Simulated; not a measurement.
**SnAu: how settings move the results**

This session on SnAu sets out to relax the cell with several choices of k mesh.

The COD entry's cell or inner coordinates are ideal or old and differ from later refinements, so a difference from it is no clean test against experiment.

Computed with an electronic-structure code (DFT r2SCAN, scalar-relativistic, plane waves, PAW, unless a step's input says otherwise).

1 further run of the same task is left out (set aside as unsound or not needed). Runs told in other sessions of the task aren't counted.

**Experimental background.**

Structure determination on bulk crystals gives $a = 4.322$ Å and $c = 5.523$ Å, values quoted from earlier work [1].

Core-level photoemission with Al K$\alpha$ radiation was applied to a layer about 11 nm thick, made by depositing tin on Au(111) at room temperature, with a Au:Sn ratio of 0.9. Line-shape fits place Sn $4d_{5/2}$ at $24.18 \pm 0.05$ eV below the Fermi level, deeper than in tin metal, and Au $4f_{7/2}$ at 84.87 eV; the gold fit also has a second component at lower binding energy [1]. Screening of the core hole lowers such energies relative to a frozen-orbital calculation.

For an interdiffused 5 nm Au/Sn bilayer on Si(100), Sn $3d_{5/2}$ lies at 485.0 eV, which the source reads as a shift of 1.0 eV from metallic tin and as confirming a bimetallic compound [2]. The same value is given for the AuSn and AuSn$_2$ samples, and tin metal is usually placed close to this energy too, so this line alone is weak evidence of alloying and does not identify the phase.

Valence-band photoemission from thick AuSn layers on Au(111), where the substrate signal is almost fully suppressed, shows Au $5d$ peaks at 4.9 and 7 eV below the Fermi level, with a shoulder at 5.9 eV between them [1]. A weaker peak at 1.3 eV, which grows with tin deposition, is assigned with the help of a calculation to hybridised Au $5d$ and Sn $5p$ states [1]. These are maxima of a spectrum weighted by photoemission cross-sections, not energies of single bands.

Sources

[1] "Electronic structure of Au-Sn compounds grown on Au(111)" (2019, arXiv:1911.10002)
[2] "Microstructure and Optical Properties of Nanostructural Thin Films Fabricated through Oxidation of Au–Sn Intermetallic Compounds" (2021, doi:10.3390/ma14144034)

Compared below:

From “Electronic structure of Au-Sn compounds grown on Au(111)”, 2019, arxiv:1911.10002, for a bulk crystal of SnAu: lattice constant a 4.322 Å; lattice constant c 5.523 Å.

The runs below are set against these values where they give the same quantity.

### Step 1. The system as given

Symmetry: P6_3/mmc, No. 194, hexagonal system. The conventional cell has a = 4.314 Å, b = 4.314 Å, c = 5.512 Å, α = 90.00°, β = 90.00°, γ = 120.00°. Around Sn (site symmetry -6m2) lie 6 Au at 2.85 Å. Au (site symmetry -3m) has 2 Au at 2.76 Å and 6 Sn at 2.85 Å in its first shell of neighbours.

Coordinates:

```
CELL_PARAMETERS angstrom
4.31400 0.00000 0.00000
-2.15700 3.73603 0.00000
0.00000 0.00000 5.51200
ATOMIC_POSITIONS crystal
Sn 0.33333 0.66667 0.25000
Sn 0.66667 0.33333 0.75000
Au 0.00000 0.00000 0.00000
Au 0.00000 0.00000 0.50000
```

Source of the structure: the Crystallography Open Database. It is taken as it stands there.

### Step 2. The base input

The input, input.yaml:

```yaml
crystal:
  lattice:
    - [4.3139984447, 0.0, 0.0]
    - [-2.1569992223, 3.736032245, 0.0]
    - [0.0, 0.0, 5.512]
  atoms:
    - { symbol: Sn, position: [0.3333333333, 0.6666666667, 0.25] }
    - { symbol: Sn, position: [0.6666666667, 0.3333333333, 0.75] }
    - { symbol: Au, position: [0.0, 0.0, 0.0] }
    - { symbol: Au, position: [0.0, 0.0, 0.5] }
basis:
  ecutwfc: 500
kpoints:
  mp_grid: { grid: [12, 12, 8] }
hamiltonian:
  xc: r2scan
scf:
  occupations: { method: gaussian, width: 0.1 }
output:
  forces: true
  stress: true
  eigenvalues: true
  populations: true
```


### Step 3. Relaxation, k mesh: 1×1×1

Changes to input.yaml since step 2:

```diff
@@ -13,3 +13,3 @@
 kpoints:
-  mp_grid: { grid: [12, 12, 8] }
+  mp_grid: { grid: [1, 1, 1] }
 hamiltonian:
@@ -22,2 +22,6 @@
   eigenvalues: true
-  populations: true
+relax:
+  adjacent_minimum: "off"
+  f_tol: 0.01
+  max_steps: 60
+  cell: { stress_tol: 0.05 }
```

Run with:

```console
dft run input.yaml --threads 1 --pin off --max-ram 2560MiB --backend cpu --events-out ev --progress --plain --runs-dir out
```

Log:

```text
Warning: RAYON_NUM_THREADS=1 ignored (pool sized by the plan → 1); use --threads N
Engine: dft, x86_64-unknown-linux-gnu
Pseudopotentials: kind: paw
Pseudopotential: Sn, paw, valence charge 14, recommended cutoff 500 eV (meta_gga), Sn.paw
Pseudopotential: Au, paw, valence charge 19, recommended cutoff 500 eV (meta_gga), Au.paw
Functional definition: r2SCAN
  parameter k0 = 0.174
  parameter k1 = 0.065
  parameter a1 = 4.9479
  exchange = r2scan_x(k0 = k0, k1 = k1, a1 = a1)
  correlation = r2scan_c
Crystal: 4 atoms, lattice volume = 88.838 Å³
Basis set: ecut = 500 eV, 2247 PW (Γ), exchange–correlation on 128×128×180 points (64 copies of the dense FFT grid, shifted against one another)
Bands: 40, of which v1, the nominal top of the filled ones, is band 33 counted from 1 (32 counted from 0)
Symmetry: 24 space group operations
Space group: P63/mmc (ITA 194), of the structure as read, at distance tolerance 4.5e-5 Å
k-points: 1
Non-local potential: Sn, projectors of the file, l = 0: 2, l = 1: 2, l = 2: 2, l = 3: 2
Non-local potential: Au, projectors of the file, l = 0: 3, l = 1: 2, l = 2: 2, l = 3: 1
PAW form: soft (Blöchl's): semilocal exchange-correlation on the pseudo side does not see the compensation charge
PAW frozen core: Sn, regenerated for the run's functional (the file was generated under x = pbe(κ = 0.804, μ = 0.2195149727645171), c = pbe(β = 0.06672455060314922))
PAW frozen core: Au, regenerated for the run's functional (the file was generated under x = pbe(κ = 0.804, μ = 0.2195149727645171), c = pbe(β = 0.06672455060314922))
PAW one-centre angular grid: Sn, 590 points (default); XC on 249 of its mesh's 2787 points in the sphere
PAW one-centre angular grid: Au, 590 points (default); XC on 160 Gauss nodes
Initial density: superposition of atomic densities (neutral atoms: chi_scale 0, normalization atom), corrected by the library's trained network
Initial wavefunctions: pseudopotential atomic-orbital guess
Functional: x = r2scan, c = r2scan; τ floored in thin density (d = 2e-4 eV/Å³)
SCF iter   1: F=—  HF=-38395.032109 eV  |F-HF|=—  |Δ(HF+E_count)|=         —  Δρ=3.55e-2  dr2=1.00e0  dr2_τ=6.50e-2  ethr=1.77e-3  ⟨swp⟩=9.0  Hψ=166  notcnv=0
preconditioner: auto → Resta (q_TF=auto, 2.596 Å⁻¹)  ε∞=3.9  [insulator: Δε(μ)=2.316 eV  Ē_g=16.370 eV  σ=0.100 eV  W_gap=1.00  n_scr=22 (ndim 8)  ℏωp=27.9 eV  f_vac=0.023  D(μ)=0.00/eV (n_scr^D=0)  ε∞_Penn≈3.9]
SCF iter   2: F=—  HF=-38395.210689 eV  |F-HF|=—  |Δ(HF+E_count)|=   1.79e-1  Δρ=2.13e-2  dr2=3.62e-1  dr2_τ=1.04e-2  ethr=1.52e-3  ⟨swp⟩=3.0  Hψ=56  notcnv=0  defer=2
SCF iter   3: F=—  HF=-38395.223613 eV  |F-HF|=—  |Δ(HF+E_count)|=   1.29e-2  Δρ=3.87e-3  dr2=2.15e-2  dr2_τ=4.42e-3  ethr=5.48e-4  ⟨swp⟩=3.0  Hψ=59  notcnv=0  defer=2
SCF iter   4: F=—  HF=-38395.222157 eV  |F-HF|=—  |Δ(HF+E_count)|=   1.46e-3  Δρ=1.61e-3  dr2=2.42e-3  dr2_τ=6.67e-5  ethr=3.25e-5  ⟨swp⟩=2.0  Hψ=58  notcnv=0  defer=2
SCF iter   5: F=—  HF=-38395.222724 eV  |F-HF|=—  |Δ(HF+E_count)|=   5.67e-4  Δρ=2.75e-4  dr2=7.72e-5  dr2_τ=9.38e-6  ethr=3.67e-6  ⟨swp⟩=2.0  Hψ=53  notcnv=0  defer=2
SCF iter   6: F=—  HF=-38395.222793 eV  |F-HF|=—  |Δ(HF+E_count)|=   6.89e-5  Δρ=7.90e-5  dr2=5.06e-6  dr2_τ=4.23e-7  ethr=1.17e-7  ⟨swp⟩=2.0  Hψ=63  notcnv=0  defer=2
SCF iter   7: F=—  HF=-38395.222795 eV  |F-HF|=—  |Δ(HF+E_count)|=   2.21e-6  Δρ=2.34e-5  dr2=4.86e-7  dr2_τ=2.47e-8  ethr=7.66e-9  ⟨swp⟩=2.0  Hψ=63  notcnv=0  defer=2
SCF iter   8: F=-38395.222795 eV  HF=-38395.222795 eV  |F-HF|=1.34e-8  |Δ(HF+E_count)|=   6.45e-8  Δρ=5.85e-6  dr2=2.64e-8  dr2_τ=1.76e-9  ethr=1.52e-10  ⟨swp⟩=12.0  Hψ=181  notcnv=0
SCF 1 converged in 8 iterations: F = -38395.222795 eV  dr2 = 2.64e-8
relax step   1: F+E_penalty+E_count = -38395.22279481 eV  Δ(F+E_penalty+E_count) = +0.000e0 eV  max|allowed force component| = 1.241e-24 eV/Å  Δτ_max = 0.0000 Å  P = +17.547 GPa  Ω = 88.838 Å³  (8 SCF iters, dr2 threshold 1.00e-7 eV, accepted)
Crystal: 4 atoms, lattice volume = 94.576 Å³
Basis set: ecut = 500 eV, 2391 PW (Γ), exchange–correlation on 128×128×180 points (64 copies of the dense FFT grid, shifted against one another)
Initial density: handed on by an earlier stage of this run
Initial wavefunctions: those handed on with the density
iter 1 solved again at ethr=1.34e-4 eV; its pass at ethr=3.10e-3 eV (dr2=8.85e-2 eV) is discarded
SCF iter   1: F=—  HF=-38395.726857 eV  |F-HF|=—  |Δ(HF+E_count)|=         —  Δρ=8.25e-3  dr2=9.20e-2  dr2_τ=3.52e-1  ethr=1.34e-4  ⟨swp⟩=2.0  Hψ=188  notcnv=0
preconditioner: auto → Resta (q_TF=auto, 2.570 Å⁻¹)  ε∞=3.9  [insulator: Δε(μ)=2.421 eV  Ē_g=15.979 eV  σ=0.100 eV  W_gap=1.00  n_scr=22 (ndim 8)  ℏωp=27.0 eV  f_vac=0.070  D(μ)=0.00/eV (n_scr^D=0)  ε∞_Penn≈3.9]
SCF iter   2: F=—  HF=-38396.071042 eV  |F-HF|=—  |Δ(HF+E_count)|=   3.44e-1  Δρ=3.44e-3  dr2=6.80e-3  dr2_τ=3.76e-3  ethr=1.34e-4  ⟨swp⟩=2.0  Hψ=76  notcnv=0
SCF iter   3: F=—  HF=-38396.071357 eV  |F-HF|=—  |Δ(HF+E_count)|=   3.15e-4  Δρ=1.84e-3  dr2=2.14e-3  dr2_τ=1.55e-4  ethr=1.03e-5  ⟨swp⟩=2.0  Hψ=51  notcnv=0
SCF iter   4: F=—  HF=-38396.072287 eV  |F-HF|=—  |Δ(HF+E_count)|=   9.30e-4  Δρ=3.22e-4  dr2=1.11e-4  dr2_τ=4.97e-6  ethr=3.25e-6  ⟨swp⟩=2.0  Hψ=71  notcnv=0
SCF iter   5: F=—  HF=-38396.072339 eV  |F-HF|=—  |Δ(HF+E_count)|=   5.24e-5  Δρ=8.23e-5  dr2=1.02e-5  dr2_τ=3.80e-7  ethr=1.68e-7  ⟨swp⟩=2.0  Hψ=53  notcnv=0
SCF iter   6: F=-38396.072343 eV  HF=-38396.072343 eV  |F-HF|=4.34e-8  |Δ(HF+E_count)|=   3.73e-6  Δρ=2.05e-5  dr2=3.30e-7  dr2_τ=3.60e-8  ethr=6.06e-10  ⟨swp⟩=7.0  Hψ=190  notcnv=0
SCF 2 converged in 6 iterations: F = -38396.072343 eV  dr2 = 3.30e-7
relax step   2: F+E_penalty+E_count = -38396.07234318 eV  Δ(F+E_penalty+E_count) = -8.495e-1 eV  max|allowed force component| = 2.960e-24 eV/Å  Δτ_max = 0.0000 Å  P = +7.633 GPa  Ω = 94.576 Å³  energy of the carried Pulay correction = -1.056e-3 eV  (6 SCF iters, dr2 threshold 4.00e-7 eV, accepted)
Crystal: 4 atoms, lattice volume = 97.808 Å³
Basis set: ecut = 500 eV, 2477 PW (Γ), exchange–correlation on 128×128×180 points (64 copies of the dense FFT grid, shifted against one another)
iter 1 solved again at ethr=6.27e-5 eV; its pass at ethr=3.10e-3 eV (dr2=4.14e-2 eV) is discarded
SCF iter   1: F=—  HF=-38396.314985 eV  |F-HF|=—  |Δ(HF+E_count)|=         —  Δρ=5.78e-3  dr2=4.26e-2  dr2_τ=2.14e-1  ethr=6.27e-5  ⟨swp⟩=1.0  Hψ=211  notcnv=0
preconditioner: auto → Resta (q_TF=auto, 2.555 Å⁻¹)  ε∞=3.8  [insulator: Δε(μ)=2.226 eV  Ē_g=15.980 eV  σ=0.100 eV  W_gap=1.00  n_scr=22 (ndim 8)  ℏωp=26.5 eV  f_vac=0.071  D(μ)=0.00/eV (n_scr^D=0)  ε∞_Penn≈3.8]
SCF iter   2: F=—  HF=-38396.501876 eV  |F-HF|=—  |Δ(HF+E_count)|=   1.87e-1  Δρ=2.47e-3  dr2=3.13e-3  dr2_τ=1.84e-3  ethr=6.27e-5  ⟨swp⟩=2.0  Hψ=74  notcnv=0
SCF iter   3: F=—  HF=-38396.502575 eV  |F-HF|=—  |Δ(HF+E_count)|=   7.00e-4  Δρ=1.40e-3  dr2=1.04e-3  dr2_τ=7.57e-5  ethr=4.75e-6  ⟨swp⟩=3.0  Hψ=76  notcnv=0
SCF iter   4: F=—  HF=-38396.503319 eV  |F-HF|=—  |Δ(HF+E_count)|=   7.44e-4  Δρ=2.28e-4  dr2=5.06e-5  dr2_τ=3.22e-6  ethr=1.57e-6  ⟨swp⟩=2.0  Hψ=73  notcnv=0
SCF iter   5: F=—  HF=-38396.503376 eV  |F-HF|=—  |Δ(HF+E_count)|=   5.64e-5  Δρ=5.91e-5  dr2=5.19e-6  dr2_τ=1.79e-7  ethr=7.66e-8  ⟨swp⟩=2.0  Hψ=55  notcnv=0
SCF iter   6: F=-38396.503378 eV  HF=-38396.503378 eV  |F-HF|=1.32e-8  |Δ(HF+E_count)|=   2.23e-6  Δρ=1.36e-5  dr2=1.50e-7  dr2_τ=1.72e-8  ethr=6.06e-10  ⟨swp⟩=4.0  Hψ=182  notcnv=0
SCF 3 converged in 6 iterations: F = -38396.503378 eV  dr2 = 1.50e-7
relax step   3: F+E_penalty+E_count = -38396.50337784 eV  Δ(F+E_penalty+E_count) = -4.310e-1 eV  max|allowed force component| = 4.976e-24 eV/Å  Δτ_max = 0.0000 Å  P = +3.085 GPa  Ω = 97.808 Å³  energy of the carried Pulay correction = -1.534e-3 eV  (6 SCF iters, dr2 threshold 4.00e-7 eV, accepted)
[... 11 lines left out ...]
relax step   4: F+E_penalty+E_count = -38396.68952078 eV  Δ(F+E_penalty+E_count) = -1.861e-1 eV  max|allowed force component| = 1.385e-24 eV/Å  Δτ_max = 0.0000 Å  P = +1.148 GPa  Ω = 99.157 Å³  energy of the carried Pulay correction = -1.611e-3 eV  (6 SCF iters, dr2 threshold 4.00e-7 eV, accepted)
[... 11 lines left out ...]
relax step   5: F+E_penalty+E_count = -38396.70405006 eV  Δ(F+E_penalty+E_count) = -1.453e-2 eV  max|allowed force component| = 1.103e-24 eV/Å  Δτ_max = 0.0000 Å  P = -0.411 GPa  Ω = 100.935 Å³  energy of the carried Pulay correction = -1.875e-3 eV  (6 SCF iters, dr2 threshold 4.00e-7 eV, accepted)
[... 9 lines left out ...]
relax step   6: F+E_penalty+E_count = -38396.70485361 eV  Δ(F+E_penalty+E_count) = -8.035e-4 eV  max|allowed force component| = 5.859e-25 eV/Å  Δτ_max = 0.0000 Å  P = -0.008 GPa  Ω = 100.398 Å³  energy of the carried Pulay correction = -1.777e-3 eV  (5 SCF iters, dr2 threshold 4.00e-7 eV, accepted)
[... 13 lines left out ...]
relax step   7: F+E_penalty+E_count = -38396.70950530 eV  Δ(F+E_penalty+E_count) = -4.652e-3 eV  max|allowed force component| = 3.265e-27 eV/Å  Δτ_max = 0.0000 Å  P = +0.019 GPa  Ω = 100.398 Å³  stress off target by 7.20e-2 GPa  SCF on the basis re-selected at this cell (its energy is not comparable with the rows above)  (8 SCF iters)
[... 9 lines left out ...]
relax step   8: F+E_penalty+E_count = -38396.70951346 eV  Δ(F+E_penalty+E_count) = -8.161e-6 eV  max|allowed force component| = 9.220e-25 eV/Å  Δτ_max = 0.0000 Å  P = -0.000 GPa  Ω = 100.418 Å³  energy of the carried Pulay correction = -3.168e-6 eV  (4 SCF iters, dr2 threshold 1.30e-8 eV, accepted)
iter 1 solved again at ethr=1.17e-7 eV; its pass at ethr=3.10e-3 eV (dr2=7.71e-5 eV) is discarded
SCF iter   1: F=—  HF=-38396.709444 eV  |F-HF|=—  |Δ(HF+E_count)|=         —  Δρ=1.91e-6  dr2=4.82e-9  dr2_τ=4.59e-10  ethr=1.17e-7  ⟨swp⟩=3.0  Hψ=268  notcnv=0
eigensolver tolerance schedule: the retry pair's looser diagonalisation over-reported the residual by 16000.42 of it (diagonalisation noise at 1.52 of the residual, at the tolerance the schedule requests for it); recorded, not acted on — ethr = c·dr2/N_el stays at c = 1.0e-1
preconditioner: auto → Resta (q_TF=auto, 2.544 Å⁻¹)  ε∞=3.7  [insulator: Δε(μ)=1.396 eV  Ē_g=16.065 eV  σ=0.100 eV  W_gap=1.00  n_scr=22 (ndim 8)  ℏωp=26.2 eV  f_vac=0.063  D(μ)=0.00/eV (n_scr^D=0)  ε∞_Penn≈3.7]
SCF iter   2: F=—  HF=-38396.709513 eV  |F-HF|=—  |Δ(HF+E_count)|=   6.90e-5  Δρ=1.26e-6  dr2=1.60e-9  dr2_τ=1.29e-10  ethr=7.30e-12  ⟨swp⟩=3.0  Hψ=98  notcnv=0
SCF iter   3: F=—  HF=-38396.709513 eV  |F-HF|=—  |Δ(HF+E_count)|=   1.11e-9  Δρ=6.92e-7  dr2=7.70e-10  dr2_τ=1.81e-10  ethr=2.43e-12  ⟨swp⟩=2.0  Hψ=69  notcnv=0
SCF iter   4: F=—  HF=-38396.709513 eV  |F-HF|=—  |Δ(HF+E_count)|=  7.28e-11  Δρ=2.93e-7  dr2=9.48e-11  dr2_τ=2.55e-11  ethr=1.17e-12  ⟨swp⟩=2.0  Hψ=50  notcnv=0
SCF iter   5: F=-38396.709513 eV  HF=-38396.709513 eV  |F-HF|=1.46e-11  |Δ(HF+E_count)|=  2.91e-11  Δρ=9.00e-8  dr2=5.39e-12  dr2_τ=1.37e-12  ethr=1.00e-12  ⟨swp⟩=8.0  Hψ=154  notcnv=0
SCF 9 converged in 5 iterations: F = -38396.709513 eV  dr2 = 5.39e-12
relax step   9: F+E_penalty+E_count = -38396.70951346 eV  Δ(F+E_penalty+E_count) = -6.694e-10 eV  max|allowed force component| = 2.930e-25 eV/Å  Δτ_max = 0.0000 Å  P = +0.000 GPa  Ω = 100.418 Å³  stress off target by 3.04e-3 GPa  SCF on the basis re-selected at this cell (its energy is not comparable with the rows above)  (5 SCF iters)
basis re-selected at this cell: Δ(F+E_penalty+E_count) = -6.694e-10 eV, ΔP = +0.000 GPa vs the last step (what re-selecting the basis moved, of the pressure what is left beyond the Pulay correction that the steps carried, after the strain that the cell walked since its last selection, with what the two solves' SCF thresholds leave and, on support functions, any second-order correction that the steps lacked; it is no measure of the basis error at this ecutwfc). This SCF's stress stands 3.04e-3 GPa from its target on what of the cell is left free (relax.cell.stress_tol is 5.00e-2 GPa) and its largest allowed force component is 2.93e-25 eV/Å (relax.f_tol is 1.00e-2 eV/Å): within both
SCF converged after 5 iterations
Free energy (F): -38396.709513 eV
Harris-Foulkes:  -38396.709513 eV  (|F-HF|=1.46e-11)
Internal energy: -38396.709513 eV  (E = F + TS)
E sigma→0 (E₀):  -38396.709513 eV
Fermi energy:    14.860704 eV
--- Per-component energies (eV) ---
  E_band       = -893.914010
  E_kinetic    = 1586.719741
  E_local      = -6636.011847  (includes V_loc(G=0)·N_el)
  E_nonlocal   = 86.213558
  E_hartree    = 3161.812201
  E_xc         = -1179.361986
  E_vxc        = -815.265243  (∫ρ·V_xc dr)
  E_paw        = -27790.968937  (= ΣΔE_a)
  E_vpaw       = -1494.213041  (= ΣTr[D̂ρ^β])
  E_aug_tail   = 0.001545  (compensation charges beyond the density's cutoff)
  E_vtau       = 55.016777  (kinetic-family band-sum trace: ∫τ·v_τ [+ j·A + Jᵃ·Aᵃ] dr)
  E_ewald      = -7626.231781
  E_core_change = 1.117992  (= ΣΔE_core)
  E_smearing   = -0.000000  (= −TS)
  E_closure    = 0.000000  (closes the sum)
  Σ components = -38396.709513   (vs F -38396.709513, Δ=0.00e0)
--- Forces (eV/Å), atoms counted from 1 ---
  atom   1  Sn     0.00000000    -0.00000000     0.00000000
  atom   2  Sn    -0.00000000     0.00000000    -0.00000000
  atom   3  Au     0.00000000    -0.00000000    -0.00000000
  atom   4  Au     0.00000000     0.00000000     0.00000000
  max |Σ_I F_I| component: 1.25e-25 eV/Å
--- Stress (GPa, compression-positive) ---
       -0.001502      -0.000000       0.000000
       -0.000000      -0.001502      -0.000000
        0.000000      -0.000000       0.003044
  P = ⅓ Tr σ = 0.0000 GPa (0.000 kbar)
--- Band table (eV) ---
  k-point 0: bands = ["-95.7494", "-95.7487", "-46.6956", "-46.6956", "-46.6932", "-46.6932", "-46.3688", "-46.3392", "-9.6696", "-9.6657", "-9.6136", "-9.6136", "-9.5826", "-9.5826", "-9.3724", "-9.3724", "-9.3674", "-9.3674", "2.0292", "5.3817", "6.0216", "6.7798", "6.7798", "7.1199", "7.5315", "7.5315", "7.5388", "7.5388", "8.2926", "8.2926", "10.0755", "14.1604", "14.1604", "15.5561", "16.1537", "16.3665", "16.3665", "16.9453", "18.8970", "18.8970"]
--- Relaxed structure (7 steps of the walk, 7 accepted, 2 SCFs on fresh bases) ---
  F+E_penalty+E_count = -38396.70951346 eV   max|allowed force component| = 2.930e-25 eV/Å   (the final SCF, on the basis selected at the relaxed cell)
  cell:  # Å, volume = 100.4177 Å³
    - [4.241654950793517, -2.838335573850528e-11, 0.0]
    - [-2.1208274753721774, 3.67338094148941, 0.0]
    - [0.0, 0.0, 6.444793404402992]
  atoms:
    - { symbol: Sn, position: [0.3333333333333333, 0.6666666666666665, 0.25000000000000006] }
    - { symbol: Sn, position: [0.6666666666666666, 0.3333333333333333, 0.7500000000000001] }
    - { symbol: Au, position: [2.732679895664151e-35, -8.591690408591479e-36, -5.062584471603306e-105] }
    - { symbol: Au, position: [2.2188313307518958e-35, 2.577507122657933e-35, 0.5000000000000001] }
```

It took 22 s on 1 thread of Intel Xeon Platinum 8259CL at 2.50GHz (Skylake/Cascade Lake), shared host; peak memory 0.6 GiB.

Step by step:

```csv
step,energy from step 1 (eV/cell),largest force component (eV/Å),pressure (GPa),volume (Å³)
1,0.0000,0.0000,17.55,88.84
2,-0.8495,0.0000,7.63,94.58
3,-1.2806,0.0000,3.08,97.81
4,-1.4667,0.0000,1.15,99.16
5,-1.4813,0.0000,-0.41,100.93
6,-1.4821,0.0000,-0.01,100.40
7,-1.4867,0.0000,0.02,100.40
8,-1.4867,0.0000,0.00,100.42
9,-1.4867,0.0000,0.00,100.42
```

Step 1 is the start. Steps 7, 9 each repeat the geometry before them on a plane-wave basis chosen anew, so the energy can jump there without any move.

|  | before | after | change |
| --- | --- | --- | --- |
| a (Å) | 4.314 | 4.242 | -1.7 % |
| b (Å) | 4.314 | 4.242 | -1.7 % |
| c (Å) | 5.512 | 6.445 | +16.9 % |
| volume (Å³/atom) | 22.21 | 25.10 | +13.0 % |
| shortest distance (Å) | 2.756 | 2.931 | +6.4 % |
| space group (0.01 Å) | P6_3/mmc | P6_3/mmc | same |

Forces and stress were held to the start's 24 operations: a distortion of lower symmetry was not tested.

Read-out: -9599.1774 eV/atom at zero smearing, volume 25.10 Å³/atom and a gap of 1.40 eV on the mesh.

(Part 1 of 4 ends here.)
